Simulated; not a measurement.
# C2H7GaN2: a spread of methods and bases

Aim: run C2H7GaN2 under a spread of inputs, and see what each costs and gives.

Program: an electronic-structure code, Gaussian basis. Level of theory: the settings change from run to run. These are calculated values, not measurements.

**1. The relaxed structure**

An earlier PBE0-D4 in a triple-zeta def2 set relaxation fixed the geometry.

12 atoms, charge 0, spin multiplicity 1.

Atoms are counted from 1 here; the program's logs count them from 0.

Bond lengths: C1–N2 1.428 Å, C1–H6 1.101 Å, C1–H7 1.100 Å, C1–H8 1.092 Å, N2–C3 1.453 Å, N2–Ga5 1.838 Å, C3–N4 1.460 Å, C3–H9 1.103 Å, C3–H10 1.104 Å, N4–Ga5 1.854 Å, N4–H11 1.007 Å, Ga5–H12 1.539 Å. Angles: N2–C1–H6 112.6°, N2–C1–H7 112.1°, N2–C1–H8 110.0°, H6–C1–H7 107.2°, H6–C1–H8 107.5°, H7–C1–H8 107.2°, C1–N2–C3 120.3°, C1–N2–Ga5 145.4°, C3–N2–Ga5 92.0°, N2–C3–N4 101.4°, N2–C3–H9 112.3°, N2–C3–H10 111.0°, N4–C3–H9 112.6°, N4–C3–H10 112.0°, H9–C3–H10 107.5°, C3–N4–Ga5 91.1°, C3–N4–H11 116.9°, Ga5–N4–H11 132.3° and more.

Coordinates:

```xyz
12
charge 0, multiplicity 1
C    -1.57854   -0.22004    0.66910
N    -0.39975    0.11386   -0.06352
C     0.80553   -0.68285    0.08593
N     1.81318    0.20673   -0.48394
Ga    0.51463    1.45204   -0.92962
H    -1.40897   -0.24326    1.75653
H    -1.97878   -1.20317    0.38173
H    -2.36091    0.51621    0.47458
H     0.73915   -1.64592   -0.44717
H     1.00429   -0.90435    1.14873
H     2.55086   -0.22244   -1.01765
H     0.29932    2.83316   -1.57472
```

**2. PBE-QIDH/def2-TZVPP**

This run has a point charge of 1.00 e beside it.

in.yaml reads:

```yaml
crystal:
  periodic: [false, false, false]
  atoms:
    - {symbol: C, position_ang: [-1.578536, -0.220038, 0.669105]}
    - {symbol: N, position_ang: [-0.399745, 0.113864, -0.063519]}
    - {symbol: C, position_ang: [0.805530, -0.682845, 0.085926]}
    - {symbol: N, position_ang: [1.813181, 0.206726, -0.483936]}
    - {symbol: Ga, position_ang: [0.514630, 1.452043, -0.929618]}
    - {symbol: H, position_ang: [-1.408969, -0.243261, 1.756531]}
    - {symbol: H, position_ang: [-1.978783, -1.203166, 0.381726]}
    - {symbol: H, position_ang: [-2.360910, 0.516215, 0.474583]}
    - {symbol: H, position_ang: [0.739152, -1.645916, -0.447169]}
    - {symbol: H, position_ang: [1.004287, -0.904354, 1.148731]}
    - {symbol: H, position_ang: [2.550864, -0.222439, -1.017651]}
    - {symbol: H, position_ang: [0.299319, 2.833162, -1.574719]}
basis:
  gaussian: {orbitals: def2-TZVPP, point_charges: [{charge: 1.00, position_ang: [5.288, -0.118, 0.407]}]}
hamiltonian: {xc: {name: PBE-QIDH}}
```

Command:

```
$ dft run in.yaml --threads 2 --pin off --events-out ev --progress --plain --max-ram 32768MiB --backend cpu
```

The program printed:

```text
Functional definition: PBE-QIDH
  name "PBE-QIDH"
  cite "Brémond, Sancho-García, Pérez-Jiménez & Adamo, J. Chem. Phys. 141, 031101 (2014) doi:10.1063/1.4890314"
  cite "Perdew, Burke & Ernzerhof, Phys. Rev. Lett. 77, 3865 (1996) doi:10.1103/PhysRevLett.77.3865"
  parameter a = 3^(-1/3)
  parameter c = 1/3
  exchange = (1 - a)*pbe_x + a*exact_x
  correlation = (1 - c)*pbe_c + c*(mp2_os + mp2_ss)
1630 factors; integrals over basis functions are off by at most 9.9e-4 eV
mean field evaluation 1: about -57507.5099 eV, gradient 5.8e1 eV
mean field evaluation 2: about -57507.6778 eV, gradient 5.8e1 eV
mean field evaluation 4: about -57514.9435 eV, gradient 5.6e0 eV
mean field evaluation 8: about -57515.0217 eV, gradient 5.9e-1 eV
mean field evaluation 16: about -57515.0226 eV, gradient 4.2e-4 eV
mean field -57515.02255080 eV, -2113.6380936594 hartree, gradient 9.7e-6 eV, S^2 0.000000; 0 other end points of the search recorded, 0 dependent functions left out
13 core orbitals not correlated: weight in the atoms' cores, before any rotation towards them, 1.000 or more for the frozen orbitals, at most 0.000 for the correlated occupied ones
reference -57515.02256505 eV, -2113.6380941829 hartree; 19, 19 occupied and 238, 238 virtual orbitals, 1630 factors
second order -30.53911093 eV of doubles, -0.00000000 eV of singles
Total energy: -57525.20226869 eV, -2114.0121913918 hartree
```

Run time: 10 s. Hardware: 2 threads of AMD EPYC 7R13, shared host; peak memory 0.83 GiB.

**3. PBE/ANO-RCC-VTZP**

Options: atoms shaken by 0.03 Å, density fitting with cc-pVTZ-jkfit.

in.yaml reads:

```yaml
crystal:
  periodic: [false, false, false]
  atoms:
    - {symbol: C, position_ang: [-1.542941, -0.159800, 0.691917]}
    - {symbol: N, position_ang: [-0.428524, 0.120083, -0.032052]}
    - {symbol: C, position_ang: [0.826811, -0.686897, 0.040144]}
    - {symbol: N, position_ang: [1.837254, 0.182179, -0.485520]}
    - {symbol: Ga, position_ang: [0.524007, 1.451500, -0.869412]}
    - {symbol: H, position_ang: [-1.391205, -0.211481, 1.770122]}
    - {symbol: H, position_ang: [-1.974001, -1.186086, 0.416545]}
    - {symbol: H, position_ang: [-2.340505, 0.467928, 0.492848]}
    - {symbol: H, position_ang: [0.757835, -1.672197, -0.464639]}
    - {symbol: H, position_ang: [1.020284, -0.861023, 1.164050]}
    - {symbol: H, position_ang: [2.577592, -0.205422, -0.994271]}
    - {symbol: H, position_ang: [0.321195, 2.847121, -1.584189]}
basis:
  gaussian: {orbitals: ANO-RCC-VTZP, fitting: {mean_field: cc-pVTZ-jkfit}}
hamiltonian: {xc: {name: PBE}}
output: {forces: true}
```

The command is unchanged.

The program printed:

```text
Functional definition: PBE
  name "PBE"
  cite "Perdew, Burke & Ernzerhof, Phys. Rev. Lett. 77, 3865 (1996) doi:10.1103/PhysRevLett.77.3865"
  parent pbe
  parameter kappa = 0.804
  parameter beta = 0.06672455060314922
  exchange = pbe_x(kappa = kappa, mu = beta*pi^2/3)
  correlation = pbe_c(beta = beta)
733 factors; integrals over basis functions are off by at most 4.5e-1 eV
mean field evaluation 1: about -58031.9287 eV, gradient 1.0e2 eV
mean field evaluation 2: about -57835.3416 eV, gradient 2.7e2 eV
mean field evaluation 4: about -58052.6180 eV, gradient 3.0e1 eV
mean field evaluation 8: about -58054.1002 eV, gradient 6.1e-1 eV
mean field evaluation 16: about -58054.0971 eV, gradient 2.4e-4 eV
mean field -58054.09711297 eV, -2133.4487184213 hartree, gradient 3.0e-5 eV, S^2 0.000000; 0 other end points of the search recorded, 0 dependent functions left out
the calculation of the forces begins
reference -58054.09719599 eV, -2133.4487214724 hartree; 32, 32 occupied and 229, 229 virtual orbitals, 733 factors
Total energy: -58054.09719599 eV, -2133.4487214724 hartree
Relativity: scalar
Atom 0 at    -1.542941    -0.159800     0.691917 Å, force    -1.003795    -3.458235     1.044957 eV/Å
Atom 1 at    -0.428524     0.120083    -0.032052 Å, force     3.152512     0.553767    -2.067537 eV/Å
Atom 2 at     0.826811    -0.686897     0.040144 Å, force    -0.624495    -0.690066     2.378475 eV/Å
Atom 3 at     1.837254     0.182179    -0.485520 Å, force    -1.277631     1.388088     0.461484 eV/Å
Atom 4 at     0.524007     1.451500    -0.869412 Å, force    -0.011492     1.087580    -0.715255 eV/Å
Atom 5 at    -1.391205    -0.211481     1.770122 Å, force     0.088618     0.105468     0.680063 eV/Å
Atom 6 at    -1.974001    -1.186086     0.416545 Å, force     0.335117     0.594525     0.263482 eV/Å
Atom 7 at    -2.340505     0.467928     0.492848 Å, force    -1.656144     1.803223    -0.422811 eV/Å
Atom 8 at     0.757835    -1.672197    -0.464639 Å, force    -0.129604     0.100993    -0.009596 eV/Å
Atom 9 at     1.020284    -0.861023     1.164050 Å, force    -0.168394    -0.265338    -0.988802 eV/Å
Atom 10 at     2.577592    -0.205422    -0.994271 Å, force     1.197902    -0.709569    -0.979983 eV/Å
Atom 11 at     0.321195     2.847121    -1.584189 Å, force     0.097404    -0.510435     0.355523 eV/Å
Dipole moment:    -0.037754     0.009951    -0.116181 e Å
```

It took 7.5 s on 2 threads of AMD EPYC 7R13, shared host.

Largest force 3.810 eV/Å, dipole 0.59 D.

**4. CAM-B3LYP/STO-3G**

Options: multiplicity 3, restricted open-shell orbitals, density fitting with def2-universal-jkfit, a point charge of 0.50 e beside it, D4 dispersion, high accuracy.

in.yaml reads:

```yaml
crystal:
  periodic: [false, false, false]
  atoms:
    - {symbol: C, position_ang: [-1.578536, -0.220038, 0.669105]}
    - {symbol: N, position_ang: [-0.399745, 0.113864, -0.063519]}
    - {symbol: C, position_ang: [0.805530, -0.682845, 0.085926]}
    - {symbol: N, position_ang: [1.813181, 0.206726, -0.483936]}
    - {symbol: Ga, position_ang: [0.514630, 1.452043, -0.929618]}
    - {symbol: H, position_ang: [-1.408969, -0.243261, 1.756531]}
    - {symbol: H, position_ang: [-1.978783, -1.203166, 0.381726]}
    - {symbol: H, position_ang: [-2.360910, 0.516215, 0.474583]}
    - {symbol: H, position_ang: [0.739152, -1.645916, -0.447169]}
    - {symbol: H, position_ang: [1.004287, -0.904354, 1.148731]}
    - {symbol: H, position_ang: [2.550864, -0.222439, -1.017651]}
    - {symbol: H, position_ang: [0.299319, 2.833162, -1.574719]}
basis:
  gaussian: {orbitals: STO-3G, fitting: {mean_field: def2-universal-jkfit}, point_charges: [{charge: 0.50, position_ang: [6.769, -0.576, -0.775]}]}
magnetization: {spin_polarized: false, initial_magnetization: 2}
hamiltonian: {xc: {name: CAM-B3LYP}, dispersion: d4}
accuracy: high
output: {forces: true}
```

Launched as before.

The program printed:

```text
Functional definition: CAM-B3LYP
  name "CAM-B3LYP"
  cite "Yanai, Tew & Handy, Chem. Phys. Lett. 393, 51 (2004) doi:10.1016/j.cplett.2004.06.011"
  cite "Iikura, Tsuneda, Yanai & Hirao, J. Chem. Phys. 115, 3540 (2001) doi:10.1063/1.1383587"
  cite "Becke, Phys. Rev. A 38, 3098 (1988) doi:10.1103/PhysRevA.38.3098"
  cite "Lee, Yang & Parr, Phys. Rev. B 37, 785 (1988) doi:10.1103/PhysRevB.37.785"
  cite "Vosko, Wilk & Nusair, Can. J. Phys. 58, 1200 (1980) doi:10.1139/p80-159"
  parameter alpha = 0.19
  parameter beta = 0.46
  parameter omega = 0.33/bohr
  parameter ac = 0.81
  # Exact exchange under (alpha + beta erf(omega r))/r, Becke's under what is left of 1/r.
  exchange = (1 - alpha - beta)*b88_x + beta*b88_x_sr(omega) + alpha*exact_x + beta*exact_x_lr(omega)
  correlation = (1 - ac)*vwn5_c + ac*lyp_c
696 factors; integrals over basis functions are off by at most 1.6e-2 eV
696 factors; integrals over basis functions are off by at most 3.0e-9 eV
mean field evaluation 1: about -56357.9524 eV, gradient 4.4e2 eV
mean field evaluation 2: about -56357.9507 eV, gradient 4.4e2 eV
mean field evaluation 4: about -54890.3698 eV, gradient 3.1e2 eV
mean field evaluation 8: about -56857.4352 eV, gradient 2.6e1 eV
mean field evaluation 16: about -56861.7867 eV, gradient 9.2e0 eV
mean field evaluation 32: about -56479.3638 eV, gradient 2.2e2 eV
mean field evaluation 64: about -56556.4629 eV, gradient 1.8e2 eV
mean field evaluation 96: about -56436.7468 eV, gradient 2.4e2 eV
mean field evaluation 128: about -56469.4030 eV, gradient 2.3e2 eV
mean field evaluation 160: about -56327.9237 eV, gradient 2.8e2 eV
mean field evaluation 192: about -56862.0055 eV, gradient 2.4e0 eV
mean field evaluation 224: about -56862.2289 eV, gradient 2.8e0 eV
mean field evaluation 256: about -56862.2707 eV, gradient 6.0e-6 eV
mean field evaluation 288: about -56862.0760 eV, gradient 2.8e0 eV
mean field evaluation 320: about -56787.1593 eV, gradient 1.4e2 eV
mean field evaluation 352: about -56840.1958 eV, gradient 1.9e1 eV
mean field -56862.27071001 eV, -2089.6499059616 hartree, gradient 2.5e-8 eV, S^2 2.000000; 11 other end points of the search recorded, 0 dependent functions left out
the calculation of the forces begins
reference -56862.27072859 eV, -2089.6499066444 hartree; 33, 31 occupied and 12, 14 virtual orbitals, 696 factors
Total energy: -56862.50041794 eV, -2089.6583475723 hartree
Atom 0 at    -1.578536    -0.220038     0.669105 Å, force    -1.454782    -0.299856     0.650841 eV/Å
Atom 1 at    -0.399745     0.113864    -0.063519 Å, force     1.899813     3.133954    -2.175495 eV/Å
Atom 2 at     0.805530    -0.682845     0.085926 Å, force     0.636904    -2.089593     0.914259 eV/Å
Atom 3 at     1.813181     0.206726    -0.483936 Å, force    -2.241020     3.316029     0.126173 eV/Å
Atom 4 at     0.514630     1.452043    -0.929618 Å, force    -0.136267    -0.508519     0.058075 eV/Å
Atom 5 at    -1.408969    -0.243261     1.756531 Å, force     0.173834     0.008494     0.269793 eV/Å
Atom 6 at    -1.978783    -1.203166     0.381726 Å, force    -0.014460    -0.293960    -0.102893 eV/Å
Atom 7 at    -2.360910     0.516215     0.474583 Å, force    -0.213857     0.275050    -0.090106 eV/Å
Atom 8 at     0.739152    -1.645916    -0.447169 Å, force    -0.067888    -0.492667    -0.178136 eV/Å
Atom 9 at     1.004287    -0.904354     1.148731 Å, force     0.049401    -0.214844     0.489630 eV/Å
Atom 10 at     2.550864    -0.222439    -1.017651 Å, force     1.043797    -0.810628    -1.075923 eV/Å
Atom 11 at     0.299319     2.833162    -1.574719 Å, force     0.319540    -2.036948     1.103659 eV/Å
Dipole moment:    -0.178696    -0.314792     0.088279 e Å
```

Run time: 26 s. Hardware: 2 threads of AMD EPYC 7R13, shared host.

Largest force 4.262 eV/Å, dipole 1.79 D.

**5. B2GP-PLYP/def2-TZVP**

This run has charge +1, multiplicity 2, a point charge of 1.00 e beside it, the search for lower states set to off.

in.yaml: that of step 4 with these lines changed.

```diff
@@ -16,6 +16,7 @@
 basis:
-  gaussian: {orbitals: STO-3G, fitting: {mean_field: def2-universal-jkfit}, point_charges: [{charge: 0.50, position_ang: [6.769, -0.576, -0.775]}]}
-magnetization: {spin_polarized: false, initial_magnetization: 2}
-hamiltonian: {xc: {name: CAM-B3LYP}, dispersion: d4}
-accuracy: high
+  gaussian: {orbitals: def2-TZVP, point_charges: [{charge: 1.00, position_ang: [7.214, -0.513, -0.680]}]}
+total_charge: 1
+magnetization: {spin_polarized: true, initial_magnetization: 1}
+hamiltonian: {xc: {name: B2GP-PLYP}}
+scf: {lower_state_search: off}
 output: {forces: true}
```

The command is unchanged.

The program printed:

```text
Functional definition: B2GP-PLYP
  name "B2GP-PLYP"
  cite "Karton, Tarnopolsky, Lamère, Schatz & Martin, J. Phys. Chem. A 112, 12868 (2008) doi:10.1021/jp801805p"
  cite "Becke, Phys. Rev. A 38, 3098 (1988) doi:10.1103/PhysRevA.38.3098"
  cite "Lee, Yang & Parr, Phys. Rev. B 37, 785 (1988) doi:10.1103/PhysRevB.37.785"
  parameter a = 0.65
  parameter c = 0.36
  exchange = (1 - a)*b88_x + a*exact_x
  correlation = (1 - c)*lyp_c + c*(mp2_os + mp2_ss)
these checks for a lower state are left out or cut short: starts, cluster_reference, orbital_swaps, neighbouring_geometries, increment
1470 factors; integrals over basis functions are off by at most 1.2e-3 eV
mean field evaluation 1: about -57488.1931 eV, gradient 6.0e1 eV
mean field evaluation 2: about -57488.3569 eV, gradient 6.0e1 eV
mean field evaluation 4: about -57507.0054 eV, gradient 8.5e0 eV
mean field evaluation 8: about -57508.0606 eV, gradient 1.2e0 eV
mean field evaluation 16: about -57508.1105 eV, gradient 3.4e-2 eV
mean field evaluation 32: about -57508.1105 eV, gradient 7.1e-6 eV
mean field -57508.11050929 eV, -2113.3840808191 hartree, gradient 7.1e-6 eV, S^2 0.759601; 0 other end points of the search recorded, 0 dependent functions left out
13 core orbitals not correlated: weight in the atoms' cores, before any rotation towards them, 1.000 or more for the frozen orbitals, at most 0.000 for the correlated occupied ones
reference -57508.11063832 eV, -2113.3840855608 hartree; 19, 18 occupied and 182, 183 virtual orbitals, 1470 factors
second order -28.81483975 eV of doubles, -0.00000000 eV of singles
the calculation of the forces begins
Total energy: -57518.48398063 eV, -2113.7652988595 hartree
Atom 0 at    -1.578536    -0.220038     0.669105 Å, force    -1.027128     0.393804    -0.200556 eV/Å
Atom 1 at    -0.399745     0.113864    -0.063519 Å, force    -1.081352    -2.258996     2.076892 eV/Å
Atom 2 at     0.805530    -0.682845     0.085926 Å, force     0.963106    -0.851367     0.171571 eV/Å
Atom 3 at     1.813181     0.206726    -0.483936 Å, force    -0.774000     0.340093    -0.203662 eV/Å
Atom 4 at     0.514630     1.452043    -0.929618 Å, force     1.771257     2.555621    -1.833360 eV/Å
Atom 5 at    -1.408969    -0.243261     1.756531 Å, force     0.327148    -0.080604    -0.238570 eV/Å
Atom 6 at    -1.978783    -1.203166     0.381726 Å, force     0.340170     0.015540     0.018678 eV/Å
Atom 7 at    -2.360910     0.516215     0.474583 Å, force     0.181759    -0.095998    -0.010000 eV/Å
Atom 8 at     0.739152    -1.645916    -0.447169 Å, force    -0.398595     0.163457     0.153546 eV/Å
Atom 9 at     1.004287    -0.904354     1.148731 Å, force    -0.382136     0.039972    -0.182664 eV/Å
Atom 10 at     2.550864    -0.222439    -1.017651 Å, force    -0.053514     0.081357     0.033140 eV/Å
Atom 11 at     0.299319     2.833162    -1.574719 Å, force    -0.114497    -0.289782     0.204144 eV/Å
Dipole moment:    -0.684485    -0.384789     0.186318 e Å
Checks for a lower state left out: starts, cluster_reference, orbital_swaps, neighbouring_geometries, increment
```

Wall time 36 s (2 threads of AMD EPYC 7R13, shared host); peak memory 1.1 GiB.

Largest force 3.610 eV/Å, ⟨S²⟩ 0.760.

**6. wB97M-V/aug-pcseg-2**

in.yaml: that of step 5 with these lines changed.

```diff
@@ -16,7 +16,3 @@
 basis:
-  gaussian: {orbitals: def2-TZVP, point_charges: [{charge: 1.00, position_ang: [7.214, -0.513, -0.680]}]}
-total_charge: 1
-magnetization: {spin_polarized: true, initial_magnetization: 1}
-hamiltonian: {xc: {name: B2GP-PLYP}}
-scf: {lower_state_search: off}
-output: {forces: true}
+  gaussian: {orbitals: aug-pcseg-2}
+hamiltonian: {xc: {name: wB97M-V}}
```

Command:

```
$ dft run in.yaml --threads 2 --pin off --events-out ev --progress --plain --max-ram 32768MiB --backend cuda --devices 0, --max-vram 18GiB
```

The program printed:

```text
Functional definition: wB97M-V
  name "wB97M-V"
  cite "Mardirossian & Head-Gordon, J. Chem. Phys. 144, 214110 (2016) doi:10.1063/1.4952647"
  cite "Becke, J. Chem. Phys. 107, 8554 (1997) doi:10.1063/1.475007"
  cite "Vydrov & Van Voorhis, J. Chem. Phys. 133, 244103 (2010) doi:10.1063/1.3521275"
  # Of w^i u^j: cxij and so on, Table III.
  parameter omega = 0.3/bohr
  parameter cx = 0.15
  parameter cx01 = 1.007
  parameter cx10 = 0.259
  parameter css00 = 0.443
  parameter css04 = -1.437
  parameter css10 = -4.535
  parameter css20 = -3.390
  parameter css43 = 4.278
  parameter cos00 = 1.000
  parameter cos10 = 1.358
  parameter cos20 = 2.924
  parameter cos21 = -8.812
  parameter cos60 = -1.390
  parameter cos61 = 9.142
  parameter b = 6.0
  parameter c = 0.01
  gx(w, u) = 1 - cx + cx01*u + cx10*w
  gss(w, u) = css00 + css04*u^4 + css10*w + css20*w^2 + css43*w^4*u^3
  gos(w, u) = cos00 + cos10*w + (cos20 + cos21*u)*w^2 + (cos60 + cos61*u)*w^6
  exchange = spin_sum(e_x_unif_sr(omega)*gx(b97_w, b97_u_x)) + cx*exact_x_sr(omega) + exact_x_lr(omega)
  correlation = spin_sum(e_c_pw_mod_same_spin*gss(b97_w, b97_u_same))
      + integral(e_c_pw_mod_opposite_spin*gos(b97_w_opposite, b97_u_opposite)) + vv10(b, c)
1662 factors; their error is unknown
740 factors; integrals over basis functions are off by at most 2.3e-5 eV
mean field evaluation 1: about -57531.3835 eV, gradient 7.5e1 eV
mean field evaluation 2: about -57524.3648 eV, gradient 9.4e1 eV
mean field evaluation 4: about -57543.1249 eV, gradient 4.5e0 eV
mean field evaluation 8: about -57543.1677 eV, gradient 6.4e-2 eV
mean field evaluation 16: about -57543.2410 eV, gradient 2.1e-4 eV
mean field -57543.24099762 eV, -2114.6751024527 hartree, gradient 6.8e-5 eV, S^2 0.000000; 0 other end points of the search recorded, 0 dependent functions left out
reference -57543.24108194 eV, -2114.6751055515 hartree; 32, 32 occupied and 372, 372 virtual orbitals, 1662 factors
Total energy: -57543.24108194 eV, -2114.6751055515 hartree
```

It took 23 s on 1 × H100 (card shared with other runs) with 2 threads of AMD EPYC 7R13, shared host; peak host memory 1 GiB.

[end of part 1 of 2]
